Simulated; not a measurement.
# Cl2H3O3Ta: single points with varied inputs

How do the results and run time of Cl2H3O3Ta respond when the settings are drawn wide?

The runs use an electronic-structure code, Gaussian basis; the settings change from run to run.

## (1) The geometry

An earlier PBE0-D4 in a triple-zeta def2 set relaxation fixed the geometry. Ta takes a core potential in def2 sets; no spin-orbit term is included.

9 atoms, charge 0, spin multiplicity 1.

Atoms are counted from 1 here; the program's logs count them from 0.

Bond lengths: O1–Ta2 1.895 Å, O1–H7 0.961 Å, Ta2–O3 1.854 Å, Ta2–O4 1.895 Å, Ta2–Cl5 2.405 Å, Ta2–Cl6 2.310 Å, O3–H8 0.954 Å, O4–H9 0.961 Å. Angles: Ta2–O1–H7 120.3°, O1–Ta2–O3 91.8°, O1–Ta2–O4 121.5°, O1–Ta2–Cl5 86.0°, O1–Ta2–Cl6 118.9°, O3–Ta2–O4 91.7°, O3–Ta2–Cl5 175.4°, O3–Ta2–Cl6 94.6°, O4–Ta2–Cl5 85.9°, O4–Ta2–Cl6 119.0°, Cl5–Ta2–Cl6 90.0°, Ta2–O3–H8 178.1°, Ta2–O4–H9 120.2°.

## (2) SVWN5/def2-TZVPP

Set apart from the defaults: multiplicity 3, atoms shaken by 0.03 Å.

Contents of in.yaml:

```yaml
crystal:
  periodic: [false, false, false]
  atoms:
    - {symbol: O, position_ang: [1.623335, -0.358770, 0.542131]}
    - {symbol: Ta, position_ang: [-0.039873, 0.210715, 0.100775]}
    - {symbol: O, position_ang: [-0.841330, -0.982030, 1.240579]}
    - {symbol: O, position_ang: [-1.034039, -0.568804, -1.329562]}
    - {symbol: Cl, position_ang: [0.948086, 1.605640, -1.491368]}
    - {symbol: Cl, position_ang: [-0.884124, 2.061746, 1.248831]}
    - {symbol: H, position_ang: [2.437476, -0.086994, 0.056585]}
    - {symbol: H, position_ang: [-1.267487, -1.676006, 1.805192]}
    - {symbol: H, position_ang: [-0.821327, -0.209198, -2.250331]}
basis:
  gaussian: {orbitals: def2-TZVPP}
magnetization: {spin_polarized: true, initial_magnetization: 2}
hamiltonian: {xc: {name: SVWN5}}
output: {forces: true}
```

The run is started by

```bash
$ dft run in.yaml --threads 4 --pin off --events-out ev --progress --plain --max-ram 11315MiB
```

Log:

```text
Functional definition: SVWN5
  name "SVWN5"
  cite "Dirac, Proc. Camb. Phil. Soc. 26, 376 (1930) doi:10.1017/S0305004100016108"
  cite "Slater, Phys. Rev. 81, 385 (1951) doi:10.1103/PhysRev.81.385"
  cite "Vosko, Wilk & Nusair, Can. J. Phys. 58, 1200 (1980) doi:10.1139/p80-159"
  exchange = slater_x
  correlation = vwn5_c
1555 factors; their error is unknown
mean field evaluation 1: about -32644.9673 eV, gradient 8.0e1 eV
mean field evaluation 2: about -32357.8107 eV, gradient 2.4e2 eV
mean field evaluation 4: about -32641.5797 eV, gradient 7.7e1 eV
mean field evaluation 8: about -32665.5374 eV, gradient 1.6e1 eV
mean field evaluation 16: about -32667.2249 eV, gradient 2.6e0 eV
mean field evaluation 32: about -32667.2450 eV, gradient 2.4e-6 eV
mean field evaluation 64: about -32667.0363 eV, gradient 3.4e0 eV
mean field evaluation 96: about -32666.2012 eV, gradient 4.0e0 eV
mean field evaluation 128: about -32667.2357 eV, gradient 8.0e-2 eV
mean field -32667.24495259 eV, -1200.4991093537 hartree, gradient 3.3e-6 eV, S^2 2.001598; 10 other end points of the search recorded, 0 dependent functions left out
the calculation of the forces begins
reference -32667.24499447 eV, -1200.4991108928 hartree; 38, 36 occupied and 237, 239 virtual orbitals, 1555 factors
Total energy: -32667.24499447 eV, -1200.4991108928 hartree
Atom 0 at     1.623335    -0.358770     0.542131 Å, force     3.325406    -0.704362     0.329147 eV/Å
Atom 1 at    -0.039873     0.210715     0.100775 Å, force    -1.231686     1.346024    -1.145161 eV/Å
Atom 2 at    -0.841330    -0.982030     1.240579 Å, force    -2.396470    -3.000875     3.261087 eV/Å
Atom 3 at    -1.034039    -0.568804    -1.329562 Å, force     0.280979     0.553576    -1.994467 eV/Å
Atom 4 at     0.948086     1.605640    -1.491368 Å, force     0.432180     1.277217    -1.260751 eV/Å
Atom 5 at    -0.884124     2.061746     1.248831 Å, force    -0.088795     0.493709     0.207571 eV/Å
Atom 6 at     2.437476    -0.086994     0.056585 Å, force    -0.422136    -0.192344     0.344014 eV/Å
Atom 7 at    -1.267487    -1.676006     1.805192 Å, force     0.533027     0.871040    -0.767101 eV/Å
Atom 8 at    -0.821327    -0.209198    -2.250331 Å, force    -0.432506    -0.643986     1.025661 eV/Å
Dipole moment:     0.066565    -0.264012     0.018455 e Å
```

Run time: 26 s. Hardware: 4 threads of AMD EPYC 7R32, shared host; peak memory 1.2 GiB.

Largest force 5.038 eV/Å, dipole 1.31 D, ⟨S²⟩ 2.002.

## (3) RPA/def2-SVP

This run has charge +1, multiplicity 2, high accuracy.

Contents of in.yaml:

```yaml
crystal:
  periodic: [false, false, false]
  atoms:
    - {symbol: O, position_ang: [1.664469, -0.384214, 0.563107]}
    - {symbol: Ta, position_ang: [-0.084426, 0.193047, 0.116566]}
    - {symbol: O, position_ang: [-0.850122, -1.036034, 1.275073]}
    - {symbol: O, position_ang: [-1.018954, -0.533599, -1.363702]}
    - {symbol: Cl, position_ang: [0.982525, 1.636959, -1.483813]}
    - {symbol: Cl, position_ang: [-0.961127, 2.036724, 1.197185]}
    - {symbol: H, position_ang: [2.424037, -0.044230, 0.082419]}
    - {symbol: H, position_ang: [-1.238379, -1.690810, 1.849763]}
    - {symbol: H, position_ang: [-0.829521, -0.224042, -2.253596]}
basis:
  gaussian: {orbitals: def2-SVP}
total_charge: 1
magnetization: {spin_polarized: true, initial_magnetization: 1}
hamiltonian: {xc: {name: HF}}
correlation: {method: rpa}
accuracy: high
```

The command is unchanged.

Log:

```text
Functional definition: HF
  name "HF"
  cite "Fock, Z. Phys. 61, 126 (1930) doi:10.1007/BF01340294"
  parent pbe
  exchange = exact_x
  correlation = 0
2736 factors; integrals over basis functions are off by at most 3.8e-9 eV
mean field evaluation 1: about -32672.6741 eV, gradient 5.6e1 eV
mean field evaluation 2: about -32672.8408 eV, gradient 5.6e1 eV
mean field evaluation 4: about -32684.2604 eV, gradient 5.0e0 eV
mean field evaluation 8: about -32684.5439 eV, gradient 9.6e-1 eV
mean field evaluation 16: about -32684.7879 eV, gradient 4.6e-3 eV
mean field evaluation 32: about -32684.7410 eV, gradient 1.8e-1 eV
mean field evaluation 64: about -32684.4016 eV, gradient 3.1e-7 eV
mean field evaluation 96: about -32684.6398 eV, gradient 1.8e0 eV
mean field evaluation 128: about -32684.7402 eV, gradient 1.1e0 eV
mean field evaluation 160: about -32684.7878 eV, gradient 4.1e-2 eV
mean field -32684.78787264 eV, -1201.1437997745 hartree, gradient 3.2e-8 eV, S^2 0.759741; 11 other end points of the search recorded, 0 dependent functions left out
13 core orbitals not correlated: weight in the atoms' cores, before any rotation towards them, 1.000 or more for the frozen orbitals, at most 0.000 for the correlated occupied ones
reference -32684.78787264 eV, -1201.1437997745 hartree; 24, 23 occupied and 88, 89 virtual orbitals, 2736 factors
Total energy: -32716.97407561 eV, -1202.3266209173 hartree
```

Wall time 29 s (4 threads of AMD EPYC 7R32, shared host); peak memory 0.91 GiB.

⟨S²⟩ 0.760.

## (4) SPW92/def2-TZVPP

in.yaml, as its differences from that of step 3:

```diff
@@ -13,7 +13,3 @@
 basis:
-  gaussian: {orbitals: def2-SVP}
-total_charge: 1
-magnetization: {spin_polarized: true, initial_magnetization: 1}
-hamiltonian: {xc: {name: HF}}
-correlation: {method: rpa}
-accuracy: high
+  gaussian: {orbitals: def2-TZVPP}
+hamiltonian: {xc: {name: SPW92}}
```

Same command.

Log:

```text
Functional definition: SPW92
  name "SPW92"
  cite "Dirac, Proc. Camb. Phil. Soc. 26, 376 (1930) doi:10.1017/S0305004100016108"
  cite "Slater, Phys. Rev. 81, 385 (1951) doi:10.1103/PhysRev.81.385"
  cite "Perdew & Wang, Phys. Rev. B 45, 13244 (1992) doi:10.1103/PhysRevB.45.13244"
  exchange = slater_x
  correlation = pw_c
1555 factors; their error is unknown
mean field evaluation 1: about -32651.7403 eV, gradient 1.1e2 eV
mean field evaluation 2: about -32406.8527 eV, gradient 3.5e2 eV
mean field evaluation 4: about -32668.1671 eV, gradient 4.0e1 eV
mean field evaluation 8: about -32671.7275 eV, gradient 9.3e-1 eV
mean field evaluation 16: about -32671.7021 eV, gradient 1.2e-3 eV
mean field -32671.70214123 eV, -1200.6629080151 hartree, gradient 7.5e-5 eV, S^2 0.000000; 0 other end points of the search recorded, 0 dependent functions left out
reference -32671.70218303 eV, -1200.6629095511 hartree; 37, 37 occupied and 238, 238 virtual orbitals, 1555 factors
Total energy: -32671.70218303 eV, -1200.6629095511 hartree
```

Run time: 1.7 s. Hardware: 4 threads of AMD EPYC 7R32, shared host; peak memory 0.44 GiB.

## (5) CCSD/def2-SVPD

This run has finite nuclei, high accuracy.

in.yaml, as its differences from that of step 4:

```diff
@@ -13,3 +13,5 @@
 basis:
-  gaussian: {orbitals: def2-TZVPP}
-hamiltonian: {xc: {name: SPW92}}
+  gaussian: {orbitals: def2-SVPD, nuclear_model: gaussian}
+hamiltonian: {xc: {name: HF}}
+correlation: {method: ccsd}
+accuracy: high
```

Launched as before.

Log:

```text
Functional definition: HF
  name "HF"
  cite "Fock, Z. Phys. 61, 126 (1930) doi:10.1007/BF01340294"
  parent pbe
  exchange = exact_x
  correlation = 0
3560 factors; integrals over basis functions are off by at most 3.4e-9 eV
mean field evaluation 1: about -32687.5826 eV, gradient 6.8e1 eV
mean field evaluation 2: about -32687.5930 eV, gradient 6.8e1 eV
mean field evaluation 4: about -32696.0218 eV, gradient 4.8e0 eV
mean field evaluation 8: about -32696.0861 eV, gradient 1.5e-1 eV
mean field evaluation 16: about -32689.4312 eV, gradient 6.0e1 eV
mean field -32696.08619818 eV, -1201.5590055800 hartree, gradient 4.7e-8 eV, S^2 0.000000; 0 other end points of the search recorded, 0 dependent functions left out
13 core orbitals not correlated: weight in the atoms' cores, before any rotation towards them, 1.000 or more for the frozen orbitals, at most 0.000 for the correlated occupied ones
reference -32696.08619818 eV, -1201.5590055800 hartree; 24, 24 occupied and 145, 145 virtual orbitals, 3560 factors
second order -32.88868382 eV of doubles, -0.00000000 eV of singles
cycle   1  -31.90721494 eV  change    9.8e-1 eV  update   2.0e-1
cycle   2  -32.84153442 eV  change   -9.3e-1 eV  update   8.9e-2
cycle   3  -33.09133923 eV  change   -2.5e-1 eV  update   3.4e-2
cycle   4  -33.09056528 eV  change    7.7e-4 eV  update   1.0e-2
cycle   5  -33.07710099 eV  change    1.3e-2 eV  update   3.9e-3
cycle   6  -33.07712000 eV  change   -1.9e-5 eV  update   1.5e-3
cycle   7  -33.07797486 eV  change   -8.5e-4 eV  update   6.7e-4
cycle   8  -33.07760447 eV  change    3.7e-4 eV  update   2.4e-4
cycle   9  -33.07761365 eV  change   -9.2e-6 eV  update   8.5e-5
cycle  10  -33.07773830 eV  change   -1.2e-4 eV  update   4.3e-5
cycle  11  -33.07765604 eV  change    8.2e-5 eV  update   1.6e-5
cycle  12  -33.07765156 eV  change    4.5e-6 eV  update   8.3e-6
cycle  13  -33.07766148 eV  change   -9.9e-6 eV  update   2.6e-6
cycle  14  -33.07766015 eV  change    1.3e-6 eV  update   1.3e-6
cycle  15  -33.07766318 eV  change   -3.0e-6 eV  update   5.7e-7
cycle  16  -33.07766352 eV  change   -3.3e-7 eV  update   2.6e-7
cycle  17  -33.07766327 eV  change    2.5e-7 eV  update   1.1e-7
cycle  18  -33.07766317 eV  change    9.4e-8 eV  update   6.8e-8
cycle  19  -33.07766324 eV  change   -7.0e-8 eV  update   1.5e-7
cycle  20  -33.07766322 eV  change    1.7e-8 eV  update   3.4e-8
cycle  21  -33.07766322 eV  change    3.5e-9 eV  update   1.2e-8
cycle  22  -33.07766322 eV  change   -2.8e-9 eV  update   6.3e-9
cycle  23  -33.07766322 eV  change   2.9e-10 eV  update   2.5e-9
Total energy: -32729.16386141 eV, -1202.7745872826 hartree
```

Wall time 95 s (4 threads of AMD EPYC 7R32, shared host); peak memory 4.8 GiB.

T1 0.019.

[end of part 1 of 2]
